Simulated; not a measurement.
# Li3Ag: a trial structure relaxed

Where does Li3Ag go from the start given, structure listed in a database for this formula (Fm-3m, No. 225)?

Program: an electronic-structure code. Level of theory: DFT r2SCAN, scalar-relativistic, plane waves, PAW. These are calculated values, not measurements.

### Step 1. The starting structure

The structure is cubic, space group Fm-3m (No. 225). Conventional cell: a = 6.404 Å, b = 6.404 Å, c = 6.404 Å, α = 90.00°, β = 90.00°, γ = 90.00°. Li (site symmetry -43m) is surrounded by 4 Li at 2.77 Å and 4 Ag at 2.77 Å. Around Li (site symmetry m-3m) lie 8 Li at 2.77 Å. Ag (site symmetry m-3m) is surrounded by 8 Li at 2.77 Å.

As a file:

```cif
data_structure
_symmetry_space_group_name_H-M 'Fm-3m'
_symmetry_Int_Tables_number 225
_cell_length_a 6.4039
_cell_length_b 6.4039
_cell_length_c 6.4039
_cell_angle_alpha 90.000
_cell_angle_beta 90.000
_cell_angle_gamma 90.000
_cell_volume 262.62
loop_
_atom_site_label
_atom_site_type_symbol
_atom_site_symmetry_multiplicity
_atom_site_Wyckoff_symbol
_atom_site_fract_x
_atom_site_fract_y
_atom_site_fract_z
_atom_site_occupancy
Li1 Li 8 c 0.25000 0.75000 0.75000 1
Li2 Li 4 b 0.50000 0.00000 0.00000 1
Ag1 Ag 4 a 0.00000 0.00000 0.00000 1
```

### Step 2. A first look at the start

Input file input.yaml:

```yaml
crystal:
  lattice:
    - [0.0, 3.20195, 3.20195]
    - [3.20195, 0.0, 3.20195]
    - [3.20195, 3.20195, 0.0]
  atoms:
    - { symbol: Li, position: [0.25, 0.25, 0.25] }
    - { symbol: Li, position: [0.75, 0.75, 0.75] }
    - { symbol: Li, position: [0.5, 0.5, 0.5] }
    - { symbol: Ag, position: [0.0, 0.0, 0.0] }
basis:
  ecutwfc: 500
kpoints:
  mp_grid: { grid: [6, 6, 6] }
hamiltonian:
  xc: r2scan
scf:
  occupations: { method: gaussian, width: 0.1 }
  lower_state_search: "off"
output:
  forces: true
  stress: true
  eigenvalues: true
```

On the command line:

```console
dft run input.yaml --threads 1 --pin off --max-ram 2560MiB --backend cpu --events-out ev --progress --plain --runs-dir out
```

Output (excerpt; [...] marks lines left out):

```text
[...]
SCF converged after 6 iterations
Free energy (F): -8219.778727 eV
[...]
E sigma→0 (E₀):  -8219.774500 eV
Entropy (-TS):   -0.008454 eV (-2.113 meV/atom)
Fermi energy:    5.878168 eV
[...]
--- Forces (eV/Å), atoms counted from 1 ---
  atom   1  Li     0.00000000     0.00000000     0.00000000
  atom   2  Li     0.00000000     0.00000000     0.00000000
  atom   3  Li     0.00000000    -0.00000000     0.00000000
  atom   4  Ag    -0.00000000     0.00000000     0.00000000
[...]
--- Stress (GPa, compression-positive) ---
        0.548531       0.000000      -0.000000
       -0.000000       0.548531       0.000000
       -0.000000       0.000000       0.548531
  P = ⅓ Tr σ = 0.5485 GPa (5.485 kbar)
--- Band table (eV; the first three rows and the last of 16) ---
  k-point 0: bands = ["-89.0523", "-51.6410", "-51.6410", "-51.6410", "-42.1711", "-41.7897", "-41.7791", "0.3594", "0.8042", "0.8042", "0.8042", "1.0447", "1.0447", "10.0366", "10.0366", "10.0366", "11.1802", "11.1802"]
[...]
```

It took 3.4 s on 1 thread of Arm Neoverse V2, shared host; peak memory 0.51 GiB.

Read-out: pressure 0.5 GPa, largest force 0.00 eV/Å, gap on this mesh none (metal). The gap decides the next run's mesh: 12×12×12 points.

### Step 3. The relaxation

input.yaml, as its differences from that of step 2:

```diff
@@ -13,3 +13,3 @@
 kpoints:
-  mp_grid: { grid: [6, 6, 6] }
+  mp_grid: { grid: [12, 12, 12] }
 hamiltonian:
@@ -18,3 +18,2 @@
   occupations: { method: gaussian, width: 0.1 }
-  lower_state_search: "off"
 output:
@@ -23 +22,6 @@
   eigenvalues: true
+relax:
+  adjacent_minimum: "off"
+  f_tol: 0.01
+  max_steps: 80
+  cell: { stress_tol: 0.05 }
```

On the command line:

```console
dft run input.yaml --threads 1 --pin off --max-ram 2560MiB --backend cpu --events-out ev --progress --plain --runs-dir out
```

Output (excerpt; [...] marks lines left out):

```text
Warning: RAYON_NUM_THREADS=1 ignored (pool sized by the plan → 1); use --threads N
[...]
Pseudopotentials: kind: paw
Pseudopotential: Li, paw, valence charge 3, recommended cutoff 500 eV (meta_gga), Li.paw
Pseudopotential: Ag, paw, valence charge 19, recommended cutoff 500 eV (meta_gga), Ag.paw
Functional definition: r2SCAN
[...]
Crystal: 4 atoms, lattice volume = 65.656 Å³
Basis set: ecut = 500 eV, 1687 PW (Γ), exchange–correlation on 144×144×144 points (64 copies of the dense FFT grid, shifted against one another)
Bands: 18, of which v1, the nominal top of the filled ones, is band 14 counted from 1 (13 counted from 0)
Symmetry: 48 space group operations
Space group: Fm-3m (ITA 225), of the structure as read, at distance tolerance 4.0e-5 Å
k-points: 72 of 1728
[...]
        0.000000       0.000000      -0.000686
  P = ⅓ Tr σ = -0.0007 GPa (-0.007 kbar)
--- Band table (eV; the first three rows and the last of 72) ---
  k-point 0: bands = ["-89.1746", "-51.7633", "-51.7633", "-51.7633", "-42.3775", "-41.9677", "-41.9577", "0.2573", "0.6936", "0.6936", "0.6936", "0.9258", "0.9258", "9.8466", "9.8466", "9.8466", "10.9670", "10.9670"]
[...]
--- Relaxed structure (2 steps of the walk, 2 accepted, 1 SCFs on fresh bases) ---
  F+E_penalty+E_count = -8219.79908617 eV   max|allowed force component| = 4.742e-17 eV/Å   (the final SCF, on the basis selected at the relaxed cell)
  cell:  # Å, volume = 66.8550 Å³
    - [-1.528611609868677e-34, 3.221325151953245, 3.221325151953245]
    - [3.221325151953245, 2.038148813158236e-34, 3.221325151953245]
    - [3.221325151953245, 3.221325151953245, 2.5476860164477947e-35]
  atoms:
    - { symbol: Li, position: [0.25, 0.25, 0.25] }
    - { symbol: Li, position: [0.75, 0.75, 0.75] }
    - { symbol: Li, position: [0.5, 0.5, 0.5] }
    - { symbol: Ag, position: [-2.776393117887127e-35, 1.891393337009143e-35, 2.807720543758914e-35] }
```

Wall time 31 s (1 thread of Arm Neoverse V2, shared host); peak memory 0.61 GiB.

Relaxation path:

```
step  E - E(step 1) (eV/cell)  largest force component (eV/Å)  pressure (GPa)  volume (Å³)
   1                   0.0000                          0.0000            0.49        65.66
   2                  -0.0016                          0.0000            0.00        66.85
   3                  -0.0018                          0.0000            0.00        66.85
```

Step 1 is the start. Step 3 repeats the geometry before it on a plane-wave basis chosen anew for that cell, so its energy need not be comparable with the rows above.

Lengths and angles in the start's conventional setting:

|  | before | after | change |
| --- | --- | --- | --- |
| a (Å) | 6.404 | 6.443 | +0.6 % |
| b (Å) | 6.404 | 6.443 | +0.6 % |
| c (Å) | 6.404 | 6.443 | +0.6 % |
| volume (Å³/atom) | 16.41 | 16.71 | +1.8 % |
| shortest distance (Å) | 2.773 | 2.790 | +0.6 % |
| space group (0.01 Å) | Fm-3m | Fm-3m | same |

The run keeps the 48 symmetry operations of the start, so it could not have lowered the symmetry.

### Step 4. Results

Formation energies count from the elements, computed with the same settings in runs not shown here.

| quantity | value |
| --- | --- |
| cell (conventional) | a = 6.443 Å, b = 6.443 Å, c = 6.443 Å, α = 90.00°, β = 90.00°, γ = 90.00° |
| space group | Fm-3m (No. 225) |
| volume | 16.71 Å³/atom |
| gap on the mesh | none (metal) |
| formation energy from the elements | -0.112 eV/atom |

In words: The space group stayed Fm-3m, and from the first guess the volume went from 16.41 to 16.71 Å³/atom. With -0.11 eV/atom it lies under the elements, which doesn't yet make it stable against other compounds of them.
